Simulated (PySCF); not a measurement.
**U-r2SCAN/STO-3G run of CHSe (SMILES [CH]=[Se])**

Aim: the energy change on altering one bond length of CHSe at U-r2SCAN/STO-3G, from 2 runs. The job is set up through a Python script.

The results are computed with PySCF 2.14.0.

16 further runs of the same task are left out: 6 that didn't finish, 10 set aside as unsound or not needed.

## Step 1: The structure to begin with

CHSe has 3 atoms, charge 0, and is taken as a doublet. As SMILES, `[CH]=[Se]`. The shape comes from GFN2-xTB, which is rough for such elements, and wasn't checked as a minimum.

Bond lengths: C1–Se2 1.695 Å, C1–H3 1.077 Å. Angles: Se2–C1–H3 129.0°.

## Step 2: The energy at U-r2SCAN/STO-3G

File input.py:

```python
from pyscf import gto, dft

molecule = gto.Mole()
molecule.atom = 'C -0.361730 0.176040 -0.175970; Se 1.050190 0.631980 0.644060; H -0.688460 -0.808020 -0.468090'
molecule.basis = 'sto-3g'
molecule.max_memory = 1860
molecule.spin = 1
molecule.charge = 0
molecule.verbose = 4
molecule.build()

mf = dft.UKS(molecule)
mf.xc = 'r2scan'
mf.conv_tol = 1e-10
mf.grids.level = 5
mf.kernel()
if not mf.converged:
    mf = mf.newton().run(mf.mo_coeff, mf.mo_occ)

e_tot = mf.e_tot
print('E(%s) = %.9f' % ('R2SCAN', e_tot))
```

Launch:

```bash
OMP_NUM_THREADS=1 python input.py
```

Output:

```text
PySCF version 2.14.0

[INPUT] num. atoms = 3
[INPUT] num. electrons = 41
[INPUT] charge = 0
[INPUT] spin (= nelec alpha-beta = 2S) = 1
[INPUT] symmetry False subgroup None
[INPUT] Mole.unit = angstrom
[INPUT] Symbol           X                Y                Z      unit          X                Y                Z       unit  Magmom
[INPUT]  1 C     -0.361730000000   0.176040000000  -0.175970000000 AA   -0.683570631039   0.332667386968  -0.332535106140 Bohr   0.0
[INPUT]  2 Se     1.050190000000   0.631980000000   0.644060000000 AA    1.984571478757   1.194269116203   1.217097007787 Bohr   0.0
[INPUT]  3 H     -0.688460000000  -0.808020000000  -0.468090000000 AA   -1.301000847718  -1.526936503171  -0.884561901648 Bohr   0.0

nuclear repulsion = 73.7761240118511
number of shells = 12
number of NR pGTOs = 72
number of NR cGTOs = 24
basis = sto-3g
ecp = {}

******** <class 'pyscf.dft.uks.UKS'> ********
method = UKS
initial guess = minao
damping factor = 0
level_shift factor = 0
DIIS = <class 'pyscf.scf.diis.CDIIS'>
diis_start_cycle = 1
diis_space = 8
diis_damp = 0
SCF conv_tol = 1e-10
SCF conv_tol_grad = None
SCF max_cycles = 50
direct_scf = True
direct_scf_tol = 1e-13
number electrons alpha = 21  beta = 20
XC library pyscf.dft.libxc version 7.0.0
    S. Lehtola, C. Steigemann, M. J.T. Oliveira, and M. A.L. Marques.,  SoftwareX 7, 1–5 (2018)
XC functionals = r2scan
    J. W. Furness, A. D. Kaplan, J. Ning, J. P. Perdew, and J. Sun.,  J. Phys. Chem. Lett. 11, 8208-8215 (2020)
    J. W. Furness, A. D. Kaplan, J. Ning, J. P. Perdew, and J. Sun.,  J. Phys. Chem. Lett. 11, 9248-9248 (2020)
    J. W. Furness, A. D. Kaplan, J. Ning, J. P. Perdew, and J. Sun.,  J. Phys. Chem. Lett. 11, 8208-8215 (2020)
    J. W. Furness, A. D. Kaplan, J. Ning, J. P. Perdew, and J. Sun.,  J. Phys. Chem. Lett. 11, 9248-9248 (2020)
radial grids:
    Treutler-Ahlrichs [JCP 102, 346 (1995); DOI:10.1063/1.469408] (M4) radial grids

becke partition: Becke, JCP 88, 2547 (1988); DOI:10.1063/1.454033
pruning grids: <function nwchem_prune>
grids dens level: 5
symmetrized grids: False
atomic radii adjust function: <function treutler_atomic_radii_adjust>
small_rho_cutoff = 0
Set gradient conv threshold to 1e-05
tot grids = 111256
init E= -2410.15309822789
[... the frontier-level lines of each cycle are left out ...]


cycle= 1 E= -2412.90793016724  delta_E= -2.75  |g|= 0.389  |ddm|= 1.78
cycle= 2 E= -2411.83931628158  delta_E= 1.07  |g|= 1.06  |ddm|= 2.32
cycle= 3 E= -2413.05144500664  delta_E= -1.21  |g|= 0.108  |ddm|=  1.9
cycle= 4 E= -2413.05716154975  delta_E= -0.00572  |g|= 0.0612  |ddm|= 0.0905
cycle= 5 E= -2413.06025210958  delta_E= -0.00309  |g|= 0.0129  |ddm|= 0.0826
cycle= 6 E= -2413.06040664819  delta_E= -0.000155  |g|= 0.00172  |ddm|= 0.024
cycle= 7 E= -2413.06041980829  delta_E= -1.32e-05  |g|= 0.00135  |ddm|= 0.0129
cycle= 8 E= -2413.06042613796  delta_E= -6.33e-06  |g|= 0.00029  |ddm|= 0.0112
cycle= 9 E= -2413.06042661076  delta_E= -4.73e-07  |g|= 4.38e-05  |ddm|= 0.00437
cycle= 10 E= -2413.06042661363  delta_E= -2.87e-09  |g|= 1.74e-05  |ddm|= 0.000206
cycle= 11 E= -2413.06042661392  delta_E= -2.91e-10  |g|= 1.06e-06  |ddm|= 4.71e-05
cycle= 12 E= -2413.06042661392  delta_E= -9.09e-13  |g|= 1.38e-07  |ddm|= 3.09e-06
Extra cycle  E= -2413.06042661393  delta_E= -9.09e-13  |g|= 4.23e-07  |ddm|= 8.16e-07
converged SCF energy = -2413.06042661393  <S^2> = 0.76448242  2S+1 = 2.0144304
E(R2SCAN) = -2413.060426614
```

Run time: 7.2 s. Hardware: 1 thread of Arm Neoverse V1, shared host; peak memory 0.22 GiB.

## Step 3: The distorted shape at the same level

File calc.py:

```python
from pyscf import gto, dft

mol = gto.M(
    atom=[
    ('C', (-1.067720, -0.051940, -0.586002)),
    ('Se', (1.050190, 0.631980, 0.644060)),
    ('H', (-1.394450, -1.036000, -0.878122)),
],
    basis='sto-3g',
    spin=1,
    verbose=4,
    max_memory=1860,
)

mf = dft.UKS(mol)
mf.xc = 'r2scan'
mf.conv_tol = 1e-10
mf.grids.level = 5
mf.kernel()
if not mf.converged:
    mf = mf.newton().run(mf.mo_coeff, mf.mo_occ)

e_tot = mf.e_tot
print('E(%s) = %.9f' % ('R2SCAN', e_tot))
```

Launch:

```bash
OMP_NUM_THREADS=1 python calc.py
```

Output:

```text
PySCF version 2.14.0

[INPUT] num. atoms = 3
[INPUT] num. electrons = 41
[INPUT] charge = 0
[INPUT] spin (= nelec alpha-beta = 2S) = 1
[INPUT] symmetry False subgroup None
[INPUT] Mole.unit = angstrom
[INPUT] Symbol           X                Y                Z      unit          X                Y                Z       unit  Magmom
[INPUT]  1 C     -1.067720000000  -0.051940000000  -0.586002000000 AA   -2.017698377721  -0.098152374910  -1.107383288447 Bohr   0.0
[INPUT]  2 Se     1.050190000000   0.631980000000   0.644060000000 AA    1.984571478757   1.194269116203   1.217097007787 Bohr   0.0
[INPUT]  3 H     -1.394450000000  -1.036000000000  -0.878122000000 AA   -2.635128594400  -1.957756265049  -1.659410083955 Bohr   0.0

nuclear repulsion = 50.8060477161037
number of shells = 12
number of NR pGTOs = 72
number of NR cGTOs = 24
basis = sto-3g
ecp = {}

******** <class 'pyscf.dft.uks.UKS'> ********
method = UKS
initial guess = minao
damping factor = 0
level_shift factor = 0
DIIS = <class 'pyscf.scf.diis.CDIIS'>
diis_start_cycle = 1
diis_space = 8
diis_damp = 0
SCF conv_tol = 1e-10
SCF conv_tol_grad = None
SCF max_cycles = 50
direct_scf = True
direct_scf_tol = 1e-13
number electrons alpha = 21  beta = 20
XC library pyscf.dft.libxc version 7.0.0
    S. Lehtola, C. Steigemann, M. J.T. Oliveira, and M. A.L. Marques.,  SoftwareX 7, 1–5 (2018)
XC functionals = r2scan
    J. W. Furness, A. D. Kaplan, J. Ning, J. P. Perdew, and J. Sun.,  J. Phys. Chem. Lett. 11, 8208-8215 (2020)
    J. W. Furness, A. D. Kaplan, J. Ning, J. P. Perdew, and J. Sun.,  J. Phys. Chem. Lett. 11, 9248-9248 (2020)
    J. W. Furness, A. D. Kaplan, J. Ning, J. P. Perdew, and J. Sun.,  J. Phys. Chem. Lett. 11, 8208-8215 (2020)
    J. W. Furness, A. D. Kaplan, J. Ning, J. P. Perdew, and J. Sun.,  J. Phys. Chem. Lett. 11, 9248-9248 (2020)
radial grids:
    Treutler-Ahlrichs [JCP 102, 346 (1995); DOI:10.1063/1.469408] (M4) radial grids

becke partition: Becke, JCP 88, 2547 (1988); DOI:10.1063/1.454033
pruning grids: <function nwchem_prune>
grids dens level: 5
symmetrized grids: False
atomic radii adjust function: <function treutler_atomic_radii_adjust>
small_rho_cutoff = 0
Set gradient conv threshold to 1e-05
tot grids = 111256
init E= -2409.65900685267
[... the frontier-level lines of each cycle are left out ...]


cycle= 1 E= -2412.00235431796  delta_E= -2.34  |g|= 0.529  |ddm|=  1.6
cycle= 2 E= -2406.84710527748  delta_E= 5.16  |g|= 1.22  |ddm|= 4.88
cycle= 3 E= -2410.77137404067  delta_E= -3.92  |g|= 1.07  |ddm|= 3.68
cycle= 4 E= -2410.94369492722  delta_E= -0.172  |g|= 1.07  |ddm|= 0.178
cycle= 5 E= -2411.04876625637  delta_E= -0.105  |g|= 1.08  |ddm|= 0.0853
cycle= 6 E= -2410.87631364426  delta_E= 0.172  |g|= 1.06  |ddm|= 0.141
cycle= 7 E= -2410.98980696525  delta_E= -0.113  |g|= 1.08  |ddm|= 0.0954
cycle= 8 E= -2412.05451697532  delta_E= -1.06  |g|= 0.971  |ddm|= 0.88
cycle= 9 E= -2412.48624029274  delta_E= -0.432  |g|= 0.69  |ddm|= 0.459
cycle= 10 E= -2412.85397073761  delta_E= -0.368  |g|= 0.169  |ddm|= 1.41
cycle= 11 E= -2412.87251030249  delta_E= -0.0185  |g|= 0.118  |ddm|= 0.256
cycle= 12 E= -2412.8785702478  delta_E= -0.00606  |g|= 0.104  |ddm|= 0.192
cycle= 13 E= -2412.88651584635  delta_E= -0.00795  |g|= 0.0828  |ddm|= 0.261
cycle= 14 E= -2412.88082292192  delta_E= 0.00569  |g|= 0.119  |ddm|= 0.242
cycle= 15 E= -2412.89532162064  delta_E= -0.0145  |g|= 0.0176  |ddm|= 0.298
cycle= 16 E= -2412.89770968114  delta_E= -0.00239  |g|= 0.0203  |ddm|= 0.225
cycle= 17 E= -2412.89898270508  delta_E= -0.00127  |g|= 0.0118  |ddm|= 0.208
cycle= 18 E= -2412.89922117328  delta_E= -0.000238  |g|= 0.0018  |ddm|= 0.0394
cycle= 19 E= -2412.89924879501  delta_E= -2.76e-05  |g|= 0.00192  |ddm|= 0.037
cycle= 20 E= -2412.89925446167  delta_E= -5.67e-06  |g|= 0.000107  |ddm|= 0.00809
cycle= 21 E= -2412.89925450284  delta_E= -4.12e-08  |g|= 3.57e-05  |ddm|= 0.000953
cycle= 22 E= -2412.89925451158  delta_E= -8.74e-09  |g|= 2.44e-05  |ddm|= 0.000528
cycle= 23 E= -2412.89925451455  delta_E= -2.97e-09  |g|= 3.83e-06  |ddm|= 0.000386
cycle= 24 E= -2412.8992545155  delta_E= -9.5e-10  |g|= 2.71e-06  |ddm|= 0.00029
cycle= 25 E= -2412.89925451639  delta_E= -8.98e-10  |g|= 1.08e-06  |ddm|= 0.000474
cycle= 26 E= -2412.89925451654  delta_E= -1.42e-10  |g|= 3.99e-07  |ddm|= 0.000246
cycle= 27 E= -2412.89925451654  delta_E= 1.82e-12  |g|= 5.55e-08  |ddm|= 3.32e-05
Extra cycle  E= -2412.89925451654  delta_E= -2.73e-12  |g|= 1.43e-07  |ddm|= 5.76e-07
converged SCF energy = -2412.89925451654  <S^2> = 1.7305454  2S+1 = 2.814637
E(R2SCAN) = -2412.899254517
```

It took 15 s on 1 thread of Arm Neoverse V1, shared host; peak memory 0.22 GiB.

## Step 4: What came out

Level: U-r2SCAN/STO-3G.

| quantity | value |
| --- | --- |
| first shape: total energy | -2413.06043 Eh |
| first shape: dipole moment | 0.94 D |
| first shape: HOMO energy (highest over α and β) | -2.20 eV |
| first shape: LUMO energy (lowest over α and β) | -0.68 eV |
| first shape: ⟨S²⟩ | 0.764 |
| distorted shape: total energy | -2412.89925 Eh |
| distorted shape: dipole moment | 1.07 D |
| distorted shape: HOMO energy (highest over α and β) | -2.57 eV |
| distorted shape: LUMO energy (lowest over α and β) | -1.87 eV |
| distorted shape: ⟨S²⟩ | 1.731 |
| energy change with the C1–Se2 bond stretched from 1.695 to 2.543 Å | 4.386 eV |

In words: With the C1–Se2 bond stretched from 1.695 to 2.543 Å the energy rises by 4.39 eV (423 kJ/mol). The first shape isn't relaxed at this level, so the change isn't measured from a minimum. The minimal basis adds a large error of its own. ⟨S²⟩ (distorted shape) is 1.73 where a pure doublet has 0.75: the reference is spin-contaminated.
